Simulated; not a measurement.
Crystal: MnNiO2.

```
Ni Mn O
1.0
     3.09444    0.00000    0.00000
     0.00000    3.09444    0.00000
     0.00000    0.00000    4.37409
Ni Mn O
1 1 2
Direct
  0.00000 0.00000 0.00000
  0.50000 0.50000 0.50000
  0.00000 0.00000 0.50000
  0.50000 0.50000 0.00000
```

The cell comes from a database or a generator and needn't be the stable form of this composition.

Base run:

| Item | Value |
| --- | --- |
| Program | unnamed code |
| Functional | r2SCAN |
| Potentials or basis | built-in PAW |
| Cutoff | 500 eV (not typed: the program's choice for these potentials) |
| k mesh | 9 × 9 × 6 |
| Occupations | fermi-dirac, width 0.05 eV |
| Spin | collinear spin, ferromagnetic start |
| Starting moments | [1.0, 4.0, 0.0, 0.0] μB |

Its results: band gap on the k mesh none (metal or under the smearing width); pressure -8.4 GPa; net moment 6.76 μB per cell; site moments Ni +1.62; Mn +4.16; O +0.23, +0.24 μB.

Q: The run is repeated on the same cell with these changes: functional from r2SCAN to LDA; cutoff from 500 eV (not typed: the program's choice for these potentials) to 420 eV (not typed: the program's choice for these potentials). What comes out?

A: Band gap on the k mesh none (metal or under the smearing width); pressure -23.8 GPa; net moment 5.87 μB per cell; site moments Ni +1.23; Mn +3.76; O +0.19, +0.20 μB.

Caveats: semilocal functionals often make such compounds metallic where correlation or magnetic order opens a gap, which also shifts bond lengths; only a ferromagnetic start was run, and an antiferromagnetic order may lie lower in energy; the PAW data sets come from PBE, with cores solved anew for the run's functional, which leaves a small shift of forces and pressure; the magnetic or orbital state may not be the lowest (some runs).

Wall times with 4 atoms in the input: LDA band structure, 20 s; r2SCAN band structure, 38 s. They ran on 2 threads of Arm Neoverse V2. Launch command: `dft run input.yaml --threads 2 --pin off --max-ram 5632MiB --backend cpu --events-out ev --progress --plain --runs-dir out`. This isn't a like-for-like benchmark. The hosts were shared, and the program was a development build.
